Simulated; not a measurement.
# AlCu3: a trial structure relaxed, part 2 of 2

Aim: relax AlCu3 from this start, Cu3Au (L1_2) type (Pm-3m, No. 221), and see where it ends.

DFT PBE, scalar-relativistic, plane waves, PAW.

**4. The relaxation (candidate A)**

File input.yaml:

```yaml
crystal:
  lattice:
    - [3.6839048643, 0.0, 0.0]
    - [0.0, 3.6839048643, 0.0]
    - [0.0, 0.0, 3.6839048643]
  atoms:
    - { symbol: Al, position: [0.0, 0.0, 0.0] }
    - { symbol: Cu, position: [0.0, 0.5, 0.5] }
    - { symbol: Cu, position: [0.5, 0.0, 0.5] }
    - { symbol: Cu, position: [0.5, 0.5, 0.0] }
basis:
  ecutwfc: 420
kpoints:
  mp_grid: { grid: [12, 12, 12] }
hamiltonian:
  xc: pbe
scf:
  occupations: { method: gaussian, width: 0.1 }
output:
  forces: true
  stress: true
  eigenvalues: true
relax:
  adjacent_minimum: "off"
  f_tol: 0.01
  max_steps: 80
  cell: { stress_tol: 0.05 }
```

The run is started by

```bash
$ dft run input.yaml --threads 1 --pin off --max-ram 2560MiB --backend cpu --events-out ev --progress --plain --runs-dir out
```

Output:

```text
Warning: RAYON_NUM_THREADS=1 ignored (pool sized by the plan → 1); use --threads N
Engine: dft, aarch64-unknown-linux-gnu
Pseudopotentials: kind: paw
Pseudopotential: Al, paw, valence charge 3, recommended cutoff 420 eV (normal), Al.paw
Pseudopotential: Cu, paw, valence charge 19, recommended cutoff 420 eV (normal), Cu.paw
Functional definition: PBE
  parameter kappa = 0.804
  parameter beta = 0.06672455060314922
  exchange = pbe_x(kappa = kappa, mu = beta*pi^2/3)
  correlation = pbe_c(beta = beta)
Crystal: 4 atoms, lattice volume = 49.995 Å³
Basis set: ecut = 420 eV, 949 PW (Γ), exchange–correlation on 50×50×50 points (8 copies of the dense FFT grid, shifted against one another)
Bands: 36, of which v1, the nominal top of the filled ones, is band 30 counted from 1 (29 counted from 0)
Symmetry: 48 space group operations
Space group: Pm-3m (ITA 221), of the structure as read, at distance tolerance 3.7e-5 Å
k-points: 84 of 1728
Non-local potential: Al, projectors of the file, l = 0: 2, l = 1: 2, l = 2: 1
Non-local potential: Cu, projectors of the file, l = 0: 3, l = 1: 2, l = 2: 3, l = 3: 1
PAW form: soft (Blöchl's): semilocal exchange-correlation on the pseudo side does not see the compensation charge
PAW one-centre angular grid: Al, 110 points (default); XC on 64 Gauss nodes
PAW one-centre angular grid: Cu, 590 points (default); XC on 64 Gauss nodes
Initial density: superposition of atomic densities (neutral atoms: chi_scale 0, normalization atom), corrected by the library's trained network
Initial wavefunctions: pseudopotential atomic-orbital guess
Functional: x = pbe(κ = 0.804, μ = 0.2195149727645171), c = pbe(β = 0.06672455060314922)
SCF iter   1: F=—  HF=-20413.758067 eV  |F-HF|=—  |Δ(HF+E_count)|=         —  Δρ=3.67e-3  dr2=4.43e-3  ethr=1.77e-3  ⟨swp⟩=5.4  Hψ=10695  notcnv=0  defer=27
preconditioner: auto → Kerker (q_TF=auto, 2.813 Å⁻¹)  [metal: Δε(μ)=0.082 eV  Ē_g=8.693 eV  σ=0.100 eV  W_gap=0.40  n_scr=18 (ndim 8)  ℏωp=31.5 eV  f_vac=0.000  D(μ)=0.94/eV (n_scr^D=6)]
SCF iter   2: F=—  HF=-20413.757363 eV  |F-HF|=—  |Δ(HF+E_count)|=   7.04e-4  Δρ=8.98e-4  dr2=3.88e-4  ethr=7.39e-6  ⟨swp⟩=2.1  Hψ=5079  notcnv=0  defer=31
SCF iter   3: F=—  HF=-20413.757278 eV  |F-HF|=—  |Δ(HF+E_count)|=   8.50e-5  Δρ=6.94e-4  dr2=2.47e-4  ethr=6.46e-7  ⟨swp⟩=2.7  Hψ=5213  notcnv=0  defer=31
SCF iter   4: F=—  HF=-20413.757237 eV  |F-HF|=—  |Δ(HF+E_count)|=   4.07e-5  Δρ=1.90e-4  dr2=2.00e-5  ethr=4.11e-7  ⟨swp⟩=2.2  Hψ=3780  notcnv=0  defer=31
SCF iter   5: F=—  HF=-20413.757284 eV  |F-HF|=—  |Δ(HF+E_count)|=   4.67e-5  Δρ=6.45e-5  dr2=2.06e-6  ethr=3.33e-8  ⟨swp⟩=2.1  Hψ=4322  notcnv=0  defer=31
SCF iter   6: F=—  HF=-20413.757283 eV  |F-HF|=—  |Δ(HF+E_count)|=   4.57e-7  Δρ=1.09e-5  dr2=6.46e-8  ethr=1.67e-10  ⟨swp⟩=6.6  Hψ=14172  notcnv=0
SCF iter   7: F=-20413.757283 eV  HF=-20413.757283 eV  |F-HF|=3.16e-9  |Δ(HF+E_count)|=   1.63e-9  Δρ=4.28e-6  dr2=1.06e-8  ethr=1.08e-10  ⟨swp⟩=4.0  Hψ=9859  notcnv=0
SCF 1 converged in 7 iterations: F = -20413.757283 eV  dr2 = 1.06e-8
relax step   1: F+E_penalty+E_count = -20413.75728338 eV  Δ(F+E_penalty+E_count) = +0.000e0 eV  max|allowed force component| = 3.203e-28 eV/Å  Δτ_max = 0.0000 Å  P = +0.310 GPa  Ω = 49.995 Å³  (7 SCF iters, dr2 threshold 1.00e-7 eV, accepted)
Crystal: 4 atoms, lattice volume = 50.065 Å³
Initial density: handed on by an earlier stage of this run
Initial wavefunctions: those handed on with the density
iter 1 solved again at ethr=1.90e-7 eV; its pass at ethr=3.10e-3 eV (dr2=1.14e-4 eV) is discarded
SCF iter   1: F=—  HF=-20413.757319 eV  |F-HF|=—  |Δ(HF+E_count)|=         —  Δρ=5.80e-4  dr2=1.22e-4  ethr=1.90e-7  ⟨swp⟩=1.7  Hψ=10653  notcnv=0
preconditioner: auto → Kerker (q_TF=auto, 2.812 Å⁻¹)  [metal: Δε(μ)=0.073 eV  Ē_g=8.667 eV  σ=0.100 eV  W_gap=0.36  n_scr=18 (ndim 8)  ℏωp=31.5 eV  f_vac=0.000  D(μ)=0.97/eV (n_scr^D=6)]
SCF iter   2: F=—  HF=-20413.757343 eV  |F-HF|=—  |Δ(HF+E_count)|=   2.40e-5  Δρ=1.17e-4  dr2=8.94e-6  ethr=1.90e-7  ⟨swp⟩=2.3  Hψ=4104  notcnv=0
SCF iter   3: F=—  HF=-20413.757340 eV  |F-HF|=—  |Δ(HF+E_count)|=   3.24e-6  Δρ=8.59e-5  dr2=4.56e-6  ethr=1.49e-8  ⟨swp⟩=2.6  Hψ=4488  notcnv=0
iter 4 did not close the SCF: its close was put off for the readings that it lacked (scf_convergence_deferred on its scf_iter line)
SCF iter   4: F=-20413.757339 eV  HF=-20413.757339 eV  |F-HF|=5.03e-8  |Δ(HF+E_count)|=   7.66e-7  Δρ=2.20e-5  dr2=2.39e-7  ethr=7.61e-9  ⟨swp⟩=2.4  Hψ=4200  notcnv=0
iter 5 did not close the SCF: its close was put off for the readings that it lacked (scf_convergence_deferred on its scf_iter line)
SCF iter   5: F=-20413.757339 eV  HF=-20413.757339 eV  |F-HF|=1.22e-8  |Δ(HF+E_count)|=   8.96e-8  Δρ=4.47e-6  dr2=2.26e-8  ethr=3.99e-10  ⟨swp⟩=2.0  Hψ=4492  notcnv=0
SCF iter   6: F=-20413.757339 eV  HF=-20413.757339 eV  |F-HF|=1.07e-9  |Δ(HF+E_count)|=   3.49e-9  Δρ=1.20e-6  dr2=1.35e-9  ethr=3.76e-11  ⟨swp⟩=1.5  Hψ=7989  notcnv=0
SCF 2 converged in 6 iterations: F = -20413.757339 eV  dr2 = 1.35e-9
relax step   2: F+E_penalty+E_count = -20413.75733907 eV  Δ(F+E_penalty+E_count) = -5.568e-5 eV  max|allowed force component| = 3.461e-29 eV/Å  Δτ_max = 0.0000 Å  P = +0.123 GPa  Ω = 50.065 Å³  energy of the carried Pulay correction = -3.894e-5 eV  (6 SCF iters, dr2 threshold 2.41e-7 eV, accepted)
Crystal: 4 atoms, lattice volume = 50.111 Å³
iter 1 solved again at ethr=8.28e-8 eV; its pass at ethr=3.10e-3 eV (dr2=4.97e-5 eV) is discarded
SCF iter   1: F=—  HF=-20413.757295 eV  |F-HF|=—  |Δ(HF+E_count)|=         —  Δρ=3.81e-4  dr2=5.26e-5  ethr=8.28e-8  ⟨swp⟩=1.7  Hψ=10597  notcnv=0
preconditioner: auto → Kerker (q_TF=auto, 2.811 Å⁻¹)  [metal: Δε(μ)=0.072 eV  Ē_g=8.659 eV  σ=0.100 eV  W_gap=0.36  n_scr=18 (ndim 8)  ℏωp=31.5 eV  f_vac=0.000  D(μ)=0.97/eV (n_scr^D=6)]
SCF iter   2: F=—  HF=-20413.757338 eV  |F-HF|=—  |Δ(HF+E_count)|=   4.22e-5  Δρ=7.97e-5  dr2=4.16e-6  ethr=8.28e-8  ⟨swp⟩=2.4  Hψ=4127  notcnv=0
SCF iter   3: F=—  HF=-20413.757332 eV  |F-HF|=—  |Δ(HF+E_count)|=   6.14e-6  Δρ=5.77e-5  dr2=2.07e-6  ethr=6.94e-9  ⟨swp⟩=2.5  Hψ=4478  notcnv=0
SCF iter   4: F=—  HF=-20413.757331 eV  |F-HF|=—  |Δ(HF+E_count)|=   3.52e-7  Δρ=1.47e-5  dr2=1.13e-7  ethr=3.45e-9  ⟨swp⟩=2.4  Hψ=4178  notcnv=0
iter 5 did not close the SCF: its close was put off for the readings that it lacked (scf_convergence_deferred on its scf_iter line)
SCF iter   5: F=-20413.757331 eV  HF=-20413.757331 eV  |F-HF|=6.54e-9  |Δ(HF+E_count)|=   3.74e-8  Δρ=3.18e-6  dr2=1.16e-8  ethr=1.89e-10  ⟨swp⟩=2.0  Hψ=4488  notcnv=0
SCF iter   6: F=-20413.757331 eV  HF=-20413.757331 eV  |F-HF|=4.47e-10  |Δ(HF+E_count)|=   2.07e-9  Δρ=7.83e-7  dr2=5.09e-10  ethr=1.94e-11  ⟨swp⟩=2.1  Hψ=9035  notcnv=0
SCF 3 converged in 6 iterations: F = -20413.757331 eV  dr2 = 5.09e-10
relax step   3: F+E_penalty+E_count = -20413.75733119 eV  Δ(F+E_penalty+E_count) = +7.873e-6 eV  max|allowed force component| = 1.733e-28 eV/Å  Δτ_max = 0.0000 Å  P = +0.000 GPa  Ω = 50.111 Å³  energy of the carried Pulay correction = -6.448e-5 eV  (6 SCF iters, dr2 threshold 3.77e-8 eV, accepted)
Initial wavefunctions: pseudopotential atomic-orbital guess (no wavefunctions were taken with the density)
iter 1 solved again at ethr=4.69e-9 eV; its pass at ethr=3.10e-3 eV (dr2=2.82e-6 eV) is discarded
SCF iter   1: F=—  HF=-20413.757357 eV  |F-HF|=—  |Δ(HF+E_count)|=         —  Δρ=6.50e-6  dr2=8.14e-9  ethr=4.69e-9  ⟨swp⟩=3.5  Hψ=19473  notcnv=0
preconditioner: auto → Kerker (q_TF=auto, 2.811 Å⁻¹)  [metal: Δε(μ)=0.071 eV  Ē_g=8.657 eV  σ=0.100 eV  W_gap=0.36  n_scr=18 (ndim 8)  ℏωp=31.5 eV  f_vac=0.000  D(μ)=0.97/eV (n_scr^D=6)]
SCF iter   2: F=—  HF=-20413.757400 eV  |F-HF|=—  |Δ(HF+E_count)|=   4.34e-5  Δρ=5.97e-6  dr2=1.28e-8  ethr=1.36e-11  ⟨swp⟩=2.8  Hψ=6013  notcnv=0
SCF iter   3: F=—  HF=-20413.757400 eV  |F-HF|=—  |Δ(HF+E_count)|=  2.66e-10  Δρ=2.17e-6  dr2=2.17e-9  ethr=1.36e-11  ⟨swp⟩=2.5  Hψ=4404  notcnv=0
SCF iter   4: F=—  HF=-20413.757400 eV  |F-HF|=—  |Δ(HF+E_count)|=  5.13e-10  Δρ=6.58e-7  dr2=2.43e-10  ethr=3.61e-12  ⟨swp⟩=2.0  Hψ=4517  notcnv=0
SCF iter   5: F=—  HF=-20413.757400 eV  |F-HF|=—  |Δ(HF+E_count)|=  1.09e-11  Δρ=3.33e-7  dr2=1.07e-10  ethr=1.00e-12  ⟨swp⟩=2.3  Hψ=4361  notcnv=0
SCF iter   6: F=-20413.757400 eV  HF=-20413.757400 eV  |F-HF|=3.27e-11  |Δ(HF+E_count)|=  2.18e-11  Δρ=1.85e-7  dr2=3.07e-11  ethr=1.00e-12  ⟨swp⟩=3.0  Hψ=10580  notcnv=0
SCF 4 converged in 6 iterations: F = -20413.757400 eV  dr2 = 3.07e-11
relax step   4: F+E_penalty+E_count = -20413.75740006 eV  Δ(F+E_penalty+E_count) = -6.887e-5 eV  max|allowed force component| = 1.320e-28 eV/Å  Δτ_max = 0.0000 Å  P = -0.001 GPa  Ω = 50.111 Å³  stress off target by 9.99e-4 GPa  SCF on the basis re-selected at this cell (its energy is not comparable with the rows above)  (6 SCF iters)
basis re-selected at this cell: Δ(F+E_penalty+E_count) = -6.887e-5 eV, ΔP = -0.001 GPa vs the last step (what re-selecting the basis moved, of the pressure what is left beyond the Pulay correction that the steps carried, after the strain that the cell walked since its last selection, with what the two solves' SCF thresholds leave and, on support functions, any second-order correction that the steps lacked; it is no measure of the basis error at this ecutwfc). This SCF's stress stands 9.99e-4 GPa from its target on what of the cell is left free (relax.cell.stress_tol is 5.00e-2 GPa) and its largest allowed force component is 1.32e-28 eV/Å (relax.f_tol is 1.00e-2 eV/Å): within both
SCF converged after 6 iterations
Free energy (F): -20413.757400 eV
Harris-Foulkes:  -20413.757400 eV  (|F-HF|=3.27e-11)
Internal energy: -20413.752552 eV  (E = F + TS)
E sigma→0 (E₀):  -20413.754976 eV
Entropy (-TS):   -0.004848 eV (-1.212 meV/atom)
Fermi energy:    14.688792 eV
--- Per-component energies (eV) ---
  E_band       = -1191.166684
  E_kinetic    = 923.364931
  E_local      = -14133.465913  (includes V_loc(G=0)·N_el)
  E_nonlocal   = 1175.464449
  E_hartree    = 6287.186084
  E_xc         = -309.665738
  E_vxc        = -377.375562  (∫ρ·V_xc dr)
  E_paw        = -5452.840719  (= ΣΔE_a)
  E_vpaw       = -1353.527205  (= ΣTr[D̂ρ^β])
  E_aug_tail   = 0.000955  (compensation charges beyond the density's cutoff)
  E_ewald      = -8903.796602
  E_smearing   = -0.004848  (= −TS)
  E_closure    = 0.000000  (closes the sum)
  Σ components = -20413.757400   (vs F -20413.757400, Δ=0.00e0)
--- Forces (eV/Å), atoms counted from 1 ---
  atom   1  Al     0.00000000    -0.00000000    -0.00000000
  atom   2  Cu    -0.00000000     0.00000000     0.00000000
  atom   3  Cu    -0.00000000    -0.00000000     0.00000000
  atom   4  Cu     0.00000000    -0.00000000    -0.00000000
  max |Σ_I F_I| component: 1.79e-28 eV/Å
--- Stress (GPa, compression-positive) ---
       -0.000999      -0.000000      -0.000000
       -0.000000      -0.000999      -0.000000
       -0.000000      -0.000000      -0.000999
  P = ⅓ Tr σ = -0.0010 GPa (-0.010 kbar)
--- Band table (eV; the first three rows and the last of 84) ---
  k-point 0: bands = ["-98.3355", "-98.3253", "-98.3253", "-55.7428", "-55.7428", "-55.7428", "-55.7283", "-55.7283", "-55.7283", "-55.6148", "-55.6148", "-55.6148", "4.2923", "9.5388", "10.0901", "10.0901", "10.3538", "10.3538", "10.3538", "11.6773", "11.6773", "11.6773", "12.2806", "12.2806", "12.4951", "12.7281", "12.7281", "12.7281", "14.4390", "14.4390", "14.4390", "18.9367", "18.9367", "19.4878", "24.9229", "24.9229"]
  k-point 1: bands = ["-98.3354", "-98.3255", "-98.3253", "-55.7424", "-55.7424", "-55.7424", "-55.7285", "-55.7285", "-55.7284", "-55.6153", "-55.6150", "-55.6150", "4.3708", "9.5590", "10.0546", "10.1314", "10.3645", "10.3645", "10.3688", "11.6535", "11.6535", "11.6621", "12.2509", "12.2814", "12.4735", "12.6223", "12.6223", "12.7282", "13.9860", "14.6333", "14.6333", "18.9552", "19.2079", "19.8756", "24.4761", "24.4761"]
  k-point 2: bands = ["-98.3349", "-98.3259", "-98.3253", "-55.7415", "-55.7415", "-55.7413", "-55.7289", "-55.7289", "-55.7284", "-55.6165", "-55.6156", "-55.6156", "4.6049", "9.5769", "9.9530", "10.2504", "10.3951", "10.3951", "10.4119", "11.5876", "11.5876", "11.6185", "12.1575", "12.2811", "12.4002", "12.4002", "12.4116", "12.7283", "13.1080", "15.1201", "15.1201", "19.0115", "19.3856", "21.2183", "23.2720", "23.2720"]
  k-point 83: bands = ["-98.3287", "-98.3287", "-98.3287", "-55.7566", "-55.7566", "-55.7566", "-55.7085", "-55.7085", "-55.7085", "-55.6696", "-55.5980", "-55.5980", "8.4567", "9.7995", "9.7995", "9.7995", "11.2137", "11.2137", "11.2137", "11.7726", "11.7726", "11.7726", "11.8600", "11.8600", "11.8600", "11.8773", "11.8773", "12.5633", "12.5633", "12.5633", "13.3704", "15.8410", "16.3641", "16.3641", "16.3641", "30.9343"]
--- Relaxed structure (3 steps of the walk, 3 accepted, 1 SCFs on fresh bases) ---
  F+E_penalty+E_count = -20413.75740006 eV   max|allowed force component| = 1.320e-28 eV/Å   (the final SCF, on the basis selected at the relaxed cell)
  cell:  # Å, volume = 50.1109 Å³
    - [3.6867531676122196, 2.4074124304840445e-35, 1.2037062152420223e-35]
    - [2.4074124304840445e-35, 3.6867531676122196, -6.0185310762101114e-36]
    - [1.2037062152420223e-35, -6.0185310762101114e-36, 3.6867531676122196]
  atoms:
    - { symbol: Al, position: [4.356631562011648e-35, 3.267473671573817e-36, -3.2674736714549475e-36] }
    - { symbol: Cu, position: [-8.713263123875898e-36, 0.49999999999999994, 0.49999999999999994] }
    - { symbol: Cu, position: [0.49999999999999994, -1.0891578905642297e-36, 0.49999999999999994] }
    - { symbol: Cu, position: [0.49999999999999994, 0.49999999999999994, 1.089157890484982e-36] }
```

It took 35 s on 1 thread of Arm Neoverse V2, shared host; peak memory 0.4 GiB.

Step by step:

| step | E - E(step 1) (eV/cell) | largest force component (eV/Å) | pressure (GPa) | volume (Å³) |
| --- | --- | --- | --- | --- |
| 1 | 0.0000 | 0.0000 | 0.31 | 49.99 |
| 2 | -0.0001 | 0.0000 | 0.12 | 50.06 |
| 3 | 0.0000 | 0.0000 | 0.00 | 50.11 |
| 4 | -0.0001 | 0.0000 | 0.00 | 50.11 |

Step 1 is the start. Step 4 repeats the geometry before it on a plane-wave basis chosen anew for that cell, so its energy need not be comparable with the rows above.

|  | before | after | change |
| --- | --- | --- | --- |
| a (Å) | 3.684 | 3.687 | +0.1 % |
| b (Å) | 3.684 | 3.687 | +0.1 % |
| c (Å) | 3.684 | 3.687 | +0.1 % |
| volume (Å³/atom) | 12.50 | 12.53 | +0.2 % |
| shortest distance (Å) | 2.605 | 2.607 | +0.1 % |
| space group (0.01 Å) | Pm-3m | Pm-3m | same |

The run keeps the 48 symmetry operations of the start, so it could not have lowered the symmetry.

**5. What came out**

The summary covers parts 1 to 2.

Formation energies count from the elements, computed with the same settings in runs not shown here.

Rows marked E are candidates relaxed earlier by the same steps.

```
candidate                                                                start  space group at the end  atoms  volume (Å³/atom)  energy above the lowest (meV/atom)  gap on the mesh (eV)  formation energy (eV/atom)
       E2  structure listed in a database for this formula (P6_3/mmc, No. 194)                P6_3/mmc      8             12.50                                 0.0                  0.00                      -0.189
        A                                   Cu3Au (L1_2) type (Pm-3m, No. 221)                   Pm-3m      4             12.53                                 7.4                  0.00                      -0.181
       E1     structure listed in a database for this formula (Fm-3m, No. 225)                   Fm-3m      4             12.55                                21.4                  0.00                      -0.168
```

The lowest is E2, in P6_3/mmc; A follows 7 meV/atom higher. Other structures, not tried here, may lie lower. With -0.19 eV/atom the lowest lies under the elements, which doesn't yet make it stable against other compounds of them.
